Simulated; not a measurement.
# CsReAs4: a trial structure relaxed, part 4 of 4

The task: take a trial cell of CsReAs4 to zero force and stress.

DFT PBE, scalar-relativistic, plane waves, PAW. Earlier steps stand in the parts before.

## Step 7: Relaxation repeated from the relaxed cell

Contents of input.yaml:

```yaml
crystal:
  lattice:
    - [0.0, 4.3523482268, 4.3523482268]
    - [4.3523482268, 0.0, 4.3523482268]
    - [4.3523482268, 4.3523482268, 0.0]
  atoms:
    - { symbol: Cs, position: [0.25, 0.25, 0.25] }
    - { symbol: Re, position: [0.0, 0.0, 0.0], spin: 4.32 }
    - { symbol: As, position: [0.6467015346, 0.6467015346, 0.6467015346] }
    - { symbol: As, position: [0.6467015346, 0.6467015346, 0.0598953962] }
    - { symbol: As, position: [0.6467015346, 0.0598953962, 0.6467015346] }
    - { symbol: As, position: [0.0598953962, 0.6467015346, 0.6467015346] }
basis:
  ecutwfc: 420
kpoints:
  mp_grid: { grid: [8, 8, 8] }
hamiltonian:
  xc: pbe
scf:
  occupations: { method: gaussian, width: 0.1 }
output:
  forces: true
  stress: true
  eigenvalues: true
  populations: true
magnetization:
  spin_polarized: true
relax:
  adjacent_minimum: "off"
  f_tol: 0.01
  max_steps: 80
  cell: { stress_tol: 0.05 }
```

The run is started by

```sh
$ dft run input.yaml --threads 1 --pin off --max-ram 2560MiB --backend cpu --events-out ev --progress --plain --runs-dir out
```

The program printed:

```text
Warning: RAYON_NUM_THREADS=1 ignored (pool sized by the plan → 1); use --threads N
Engine: dft, aarch64-unknown-linux-gnu
Pseudopotentials: kind: paw
Pseudopotential: Cs, paw, valence charge 9, recommended cutoff 420 eV (normal), Cs.paw
Pseudopotential: Re, paw, valence charge 15, recommended cutoff 420 eV (normal), Re.paw
Pseudopotential: As, paw, valence charge 15, recommended cutoff 420 eV (normal), As.paw
Functional definition: PBE
  parameter kappa = 0.804
  parameter beta = 0.06672455060314922
  exchange = pbe_x(kappa = kappa, mu = beta*pi^2/3)
  correlation = pbe_c(beta = beta)
Crystal: 6 atoms, lattice volume = 164.892 Å³
Basis set: ecut = 420 eV, 3215 PW (Γ), exchange–correlation on 90×90×90 points (8 copies of the dense FFT grid, shifted against one another)
Bands: 53, of which v1, the nominal top of the filled ones, is band 42 counted from 1 (41 counted from 0)
Symmetry: 24 space group operations
Space group: F-43m (ITA 216), of the structure as read, at distance tolerance 5.5e-5 Å
Magnetic group: BNS 216.74 (UNI 1576), of the structure as read, at distance tolerance 5.5e-5 Å
k-points: 29 of 512 (time reversal used)
Non-local potential: Cs, projectors of the file, l = 0: 3, l = 1: 2, l = 2: 2, l = 3: 2
Non-local potential: Re, projectors of the file, l = 0: 3, l = 1: 2, l = 2: 2, l = 3: 1
Non-local potential: As, projectors of the file, l = 0: 2, l = 1: 2, l = 2: 3, l = 3: 1
PAW form: soft (Blöchl's): semilocal exchange-correlation on the pseudo side does not see the compensation charge
PAW one-centre angular grid: Cs, 194 points (default); XC on 64 Gauss nodes
PAW one-centre angular grid: Re, 590 points (default); XC on 64 Gauss nodes
PAW one-centre angular grid: As, 590 points (default); XC on 64 Gauss nodes
Initial density: superposition of atomic densities (chi_scale 0.1, normalization cell, long waves kept (reshape's long-wave potential 0.00 eV rms))
Starting moments: Σ|m| = 4.32 μB on 1 of 6 sites
Initial wavefunctions: pseudopotential atomic-orbital guess
Functional: x = pbe(κ = 0.804, μ = 0.2195149727645171), c = pbe(β = 0.06672455060314922)
iter 1 solved again at ethr=2.29e-3 eV; its pass at ethr=3.10e-3 eV (dr2=1.92e0 eV) is discarded
SCF iter   1: F=—  HF=-35958.149102 eV  |F-HF|=—  |Δ(HF+E_count)|=         —  Δρ=1.40e-2 (↑1.40e-2 ↓1.18e-2)  dr2=1.96e0  dr2_m=2.88e-2  M=4.000 μB ∫|m|=4.489 μB  β_m=0.30  ethr=2.29e-3  ⟨swp⟩=1.0  Hψ=14647  notcnv=0
Mixer restart at iter 1: flushing history
preconditioner: auto → Resta (q_TF=auto, 2.438 Å⁻¹)  ε∞=5.2  [insulator: Δε(μ)=0.111 eV  Ē_g=8.218 eV  σ=0.100 eV  W_gap=0.55  n_scr=50 (ndim 8)  ℏωp=16.9 eV  f_vac=0.000  D(μ)=1.26/eV (n_scr^D=0)  ε∞_Penn≈5.2]
spin=Collinear: Resta preconditioning applied to the charge; magnetization (m = ρ↑ − ρ↓) channel mixes plain (no charge-response kernel on spin).
SCF iter   2: F=—  HF=-35957.795508 eV  |F-HF|=—  |Δ(HF+E_count)|=   3.54e-1  Δρ=9.76e-3 (↑9.76e-3 ↓8.70e-3)  dr2=1.03e0  dr2_m=1.41e-2  M=4.000 μB ∫|m|=4.522 μB  β_m=0.65  ethr=2.29e-3  ⟨swp⟩=2.0  Hψ=3699  notcnv=0
SCF iter   3: F=—  HF=-35957.460243 eV  |F-HF|=—  |Δ(HF+E_count)|=   3.35e-1  Δρ=2.13e-3 (↑2.13e-3 ↓2.04e-3)  dr2=4.41e-2  dr2_m=6.87e-4  M=4.000 μB ∫|m|=4.635 μB  β_m=0.67  ethr=1.22e-3  ⟨swp⟩=3.9  Hψ=5324  notcnv=0  defer=3
SCF iter   4: F=—  HF=-35957.454754 eV  |F-HF|=—  |Δ(HF+E_count)|=         —  Δρ=8.43e-4 (↑8.17e-4 ↓8.43e-4)  dr2=5.69e-3  dr2_m=1.34e-4  M=4.000 μB ∫|m|=4.688 μB  β_m=0.67  ethr=5.25e-5  ⟨swp⟩=2.0  Hψ=5960  notcnv=0  defer=63
Mixer restart at iter 4: flushing history
SCF iter   5: F=—  HF=-35957.454671 eV  |F-HF|=—  |Δ(HF+E_count)|=   8.26e-5  Δρ=4.45e-4 (↑4.29e-4 ↓4.45e-4)  dr2=1.65e-3  dr2_m=3.25e-5  M=4.000 μB ∫|m|=4.695 μB  β_m=0.82  ethr=6.77e-6  ⟨swp⟩=2.0  Hψ=5068  notcnv=0  defer=63
SCF iter   6: F=—  HF=-35957.455018 eV  |F-HF|=—  |Δ(HF+E_count)|=   3.47e-4  Δρ=1.88e-4 (↑1.72e-4 ↓1.88e-4)  dr2=3.35e-4  dr2_m=5.40e-6  M=4.000 μB ∫|m|=4.704 μB  β_m=0.76  ethr=1.97e-6  ⟨swp⟩=2.0  Hψ=5273  notcnv=0  defer=68
SCF iter   7: F=—  HF=-35957.454952 eV  |F-HF|=—  |Δ(HF+E_count)|=   6.56e-5  Δρ=4.23e-5 (↑3.13e-5 ↓4.23e-5)  dr2=1.29e-5  dr2_m=3.53e-7  M=4.000 μB ∫|m|=4.707 μB  β_m=0.88  ethr=3.99e-7  ⟨swp⟩=2.0  Hψ=5285  notcnv=0  defer=68
SCF iter   8: F=—  HF=-35957.454961 eV  |F-HF|=—  |Δ(HF+E_count)|=   8.33e-6  Δρ=1.14e-5 (↑1.14e-5 ↓6.85e-6)  dr2=4.10e-7  dr2_m=4.07e-8  M=4.000 μB ∫|m|=4.708 μB  β_m=0.89  ethr=1.54e-8  ⟨swp⟩=2.0  Hψ=5467  notcnv=0  defer=67
SCF iter   9: F=—  HF=-35957.454961 eV  |F-HF|=—  |Δ(HF+E_count)|=   5.25e-7  Δρ=2.83e-6 (↑2.70e-6 ↓2.83e-6)  dr2=5.00e-8  dr2_m=1.30e-9  M=4.000 μB ∫|m|=4.708 μB  β_m=0.95  ethr=4.89e-10  ⟨swp⟩=2.0  Hψ=5498  notcnv=0  defer=68
SCF iter  10: F=-35957.454961 eV  HF=-35957.454961 eV  |F-HF|=3.25e-9  |Δ(HF+E_count)|=   5.76e-8  Δρ=7.67e-7 (↑7.44e-7 ↓7.67e-7)  dr2=4.45e-9  dr2_m=8.80e-11  M=4.000 μB ∫|m|=4.708 μB  ethr=5.95e-11  ⟨swp⟩=6.3  Hψ=11577  notcnv=0
SCF 1 converged in 10 iterations: F = -35957.454961 eV  dr2 = 4.45e-9
relax step   1: F+E_penalty+E_count = -35957.45496139 eV  Δ(F+E_penalty+E_count) = +0.000e0 eV  max|allowed force component| = 1.451e-3 eV/Å  Δτ_max = 0.0000 Å  P = +0.037 GPa  Ω = 164.892 Å³  (10 SCF iters, dr2 threshold 1.00e-7 eV, accepted)
Initial density: handed on by an earlier stage of this run
Starting moments: Σ|m| = 4.32 μB on 1 of 6 sites; this step starts from the density that it was given
Initial wavefunctions: pseudopotential atomic-orbital guess (no wavefunctions were taken with the density)
iter 1 solved again at ethr=2.15e-7 eV; its pass at ethr=3.10e-3 eV (dr2=1.80e-4 eV) is discarded
SCF iter   1: F=—  HF=-35957.454894 eV  |F-HF|=—  |Δ(HF+E_count)|=         —  Δρ=8.19e-7 (↑8.19e-7 ↓7.62e-7)  dr2=4.39e-9  dr2_m=1.18e-10  M=4.000 μB ∫|m|=4.708 μB  β_m=0.65  ethr=2.15e-7  ⟨swp⟩=3.0  Hψ=18468  notcnv=0
eigensolver tolerance schedule: the retry pair's looser diagonalisation over-reported the residual by 41082.03 of it (diagonalisation noise at an unbounded share of the residual, at the tolerance the schedule requests for it); recorded, not acted on — ethr = c·dr2/N_el stays at c = 1.0e-1
preconditioner: auto → Kerker (q_TF=auto, 2.049 Å⁻¹)  [metal: Δε(μ)=0.014 eV  Ē_g=8.079 eV  σ=0.100 eV  W_gap=0.08  n_scr=26 (ndim 8)  ℏωp=16.9 eV  f_vac=0.000  D(μ)=1.46/eV (n_scr^D=8)]
spin=Collinear: Kerker preconditioning applied to the charge; magnetization (m = ρ↑ − ρ↓) channel mixes plain (no charge-response kernel on spin).
Step cancelled. What follows is not a result of the run: it is the report of the last solve that finished, which converged after 10 SCF iterations.
Magnetization: 4.0000 μB (44.0000 up, 40.0000 down)
Absolute magnetization: 4.7143 μB (∫|ρ↑−ρ↓|, with the PAW one-centre terms)
Spin contamination: 0.3524 ħ² per cell (⟨S²⟩ above its minimum at these occupations)
Per-site moments (μB) at R_I (Å): [(0.014588039116051218, 1.517944750801643), (3.9284766496438897, 1.4711413738344394), (-0.01614198293439001, 1.04909893769467), (-0.016141982934390262, 1.04909893769467), (-0.016141982934390658, 1.04909893769467), (-0.01614198293439003, 1.04909893769467)]
Free energy (F): -35957.454961 eV
Harris-Foulkes:  -35957.454961 eV  (|F-HF|=3.25e-9)
Internal energy: -35957.447669 eV  (E = F + TS)
E sigma→0 (E₀):  -35957.451315 eV
Entropy (-TS):   -0.007292 eV (-1.215 meV/atom)
Fermi energy:    9.219186 eV
--- Per-component energies (eV) ---
  E_band       = -1316.956219
  E_kinetic    = 1083.344245
  E_local      = -9890.724199  (includes V_loc(G=0)·N_el)
  E_nonlocal   = -2595.311561
  E_hartree    = 5029.607731
  E_xc         = -888.877792
  E_vxc        = -739.272530  (∫ρ·V_xc dr)
  E_paw        = -21066.049733  (= ΣΔE_a)
  E_vpaw       = 765.792465  (= ΣTr[D̂ρ^β])
  E_aug_tail   = -0.000049  (compensation charges beyond the density's cutoff)
  E_ewald      = -7629.436313
  E_smearing   = -0.007292  (= −TS)
  E_closure    = -0.000000  (closes the sum)
  Σ components = -35957.454961   (vs F -35957.454961, Δ=0.00e0)
--- Forces (eV/Å), atoms counted from 1 ---
  atom   1  Cs     0.00000000    -0.00000000     0.00000000
  atom   2  Re     0.00000000     0.00000000     0.00000000
  atom   3  As     0.00145052     0.00145052     0.00145052
  atom   4  As    -0.00145052    -0.00145052     0.00145052
  atom   5  As    -0.00145052     0.00145052    -0.00145052
  atom   6  As     0.00145052    -0.00145052    -0.00145052
  max |Σ_I F_I| component: 5.62e-17 eV/Å
--- Stress (GPa, compression-positive) ---
        0.036906      -0.000000       0.000000
       -0.000000       0.036906      -0.000000
        0.000000      -0.000000       0.036906
  P = ⅓ Tr σ = 0.0369 GPa (0.369 kbar)
--- Band table (eV; the first three rows and the last of 58) ---
  k-point 0 ↑: bands = ["-71.5599", "-33.6734", "-33.6734", "-33.6734", "-27.0235", "-26.9858", "-26.9858", "-26.9858", "-26.9779", "-26.9779", "-26.9175", "-26.9175", "-26.9175", "-26.9035", "-26.9035", "-26.9035", "-26.8971", "-26.8971", "-26.8971", "-26.8861", "-26.8861", "-26.8668", "-26.8668", "-26.8668", "-12.4174", "-5.2538", "-0.5815", "-0.5815", "-0.5815", "0.6589", "0.6589", "0.6589", "3.3724", "5.1902", "5.1902", "5.1902", "5.7496", "5.7496", "7.0549", "7.6133", "7.6133", "7.6133", "8.4534", "8.4534", "11.9606", "11.9606", "11.9606", "12.0019", "12.0019", "12.0019", "14.0115", "14.0115", "14.0115"]
  k-point 1 ↑: bands = ["-71.5599", "-33.6735", "-33.6734", "-33.6734", "-27.0233", "-26.9857", "-26.9856", "-26.9856", "-26.9777", "-26.9777", "-26.9177", "-26.9175", "-26.9175", "-26.9035", "-26.9034", "-26.9034", "-26.8972", "-26.8972", "-26.8971", "-26.8861", "-26.8861", "-26.8670", "-26.8670", "-26.8668", "-12.4166", "-5.2413", "-0.6786", "-0.5812", "-0.5812", "0.6266", "0.6332", "0.6332", "3.6031", "5.0670", "5.2426", "5.2426", "5.8634", "5.8634", "7.2488", "7.5972", "7.5972", "7.7207", "8.4168", "8.4168", "11.4552", "11.4552", "11.5555", "11.9749", "12.2189", "12.2189", "13.4416", "13.8641", "13.8641"]
  k-point 2 ↑: bands = ["-71.5599", "-33.6735", "-33.6735", "-33.6735", "-27.0229", "-26.9855", "-26.9853", "-26.9853", "-26.9773", "-26.9773", "-26.9183", "-26.9176", "-26.9176", "-26.9035", "-26.9033", "-26.9033", "-26.8975", "-26.8975", "-26.8971", "-26.8862", "-26.8862", "-26.8674", "-26.8674", "-26.8668", "-12.4145", "-5.2098", "-0.9028", "-0.5800", "-0.5800", "0.5728", "0.5728", "0.5744", "4.0575", "5.0670", "5.3703", "5.3703", "6.1761", "6.1761", "7.3530", "7.5532", "7.5532", "8.0082", "8.3363", "8.3363", "10.6088", "10.6088", "10.9595", "12.0101", "12.5200", "12.5200", "12.5292", "13.5678", "13.5678"]
  k-point 28 ↓: bands = ["-69.9242", "-31.5127", "-31.5127", "-31.5127", "-27.0213", "-26.9857", "-26.9853", "-26.9847", "-26.9783", "-26.9775", "-26.9196", "-26.9189", "-26.9188", "-26.9105", "-26.9101", "-26.9100", "-26.9019", "-26.9018", "-26.9014", "-26.8936", "-26.8934", "-26.8733", "-26.8733", "-26.8728", "-12.4006", "-5.0897", "-1.5791", "-0.9764", "-0.6701", "0.5113", "0.8802", "0.9652", "5.2475", "5.4414", "5.4807", "6.2616", "6.4711", "7.2349", "8.6247", "8.9682", "9.5258", "9.5990", "9.9105", "10.1434", "10.4252", "10.4356", "10.8853", "11.3466", "11.4716", "12.6899", "12.7989", "14.8435", "14.8478"]
End of that report.
Error: SIGTERM received: cancelled by the caller after 1 completed SCF iterations
```

It took 68 s on 1 thread of Arm Neoverse V2, shared host.

The run hit its time limit, so its numbers aren't used.

## Step 8: Summary of results

What follows sums up all 4 parts. Changes of volume or cell count from the first structure of part 1.

| quantity | value |
| --- | --- |
| symmetry at the end (tolerance 0.05 Å) | space group F-43m (No. 216) |
| conventional cell | a = 8.705 Å, b = 8.705 Å, c = 8.705 Å, α = 90.00°, β = 90.00°, γ = 90.00° |
| volume | 27.48 Å³/atom |
| energy over the elements | +0.99 eV/atom |
| gap on the mesh | none (metal) |
| total moment | 4.00 μB/cell |

In words: The space group F-43m (No. 216) is kept, and the volume per atom grows by 6.3 % from the first guess. The formation energy is positive, so the separate elements lie lower. No finished test with a distortion of lower symmetry is shown, so the end may be a saddle point. Spin-orbit coupling is left out for Re. Other magnetic orders were not searched.
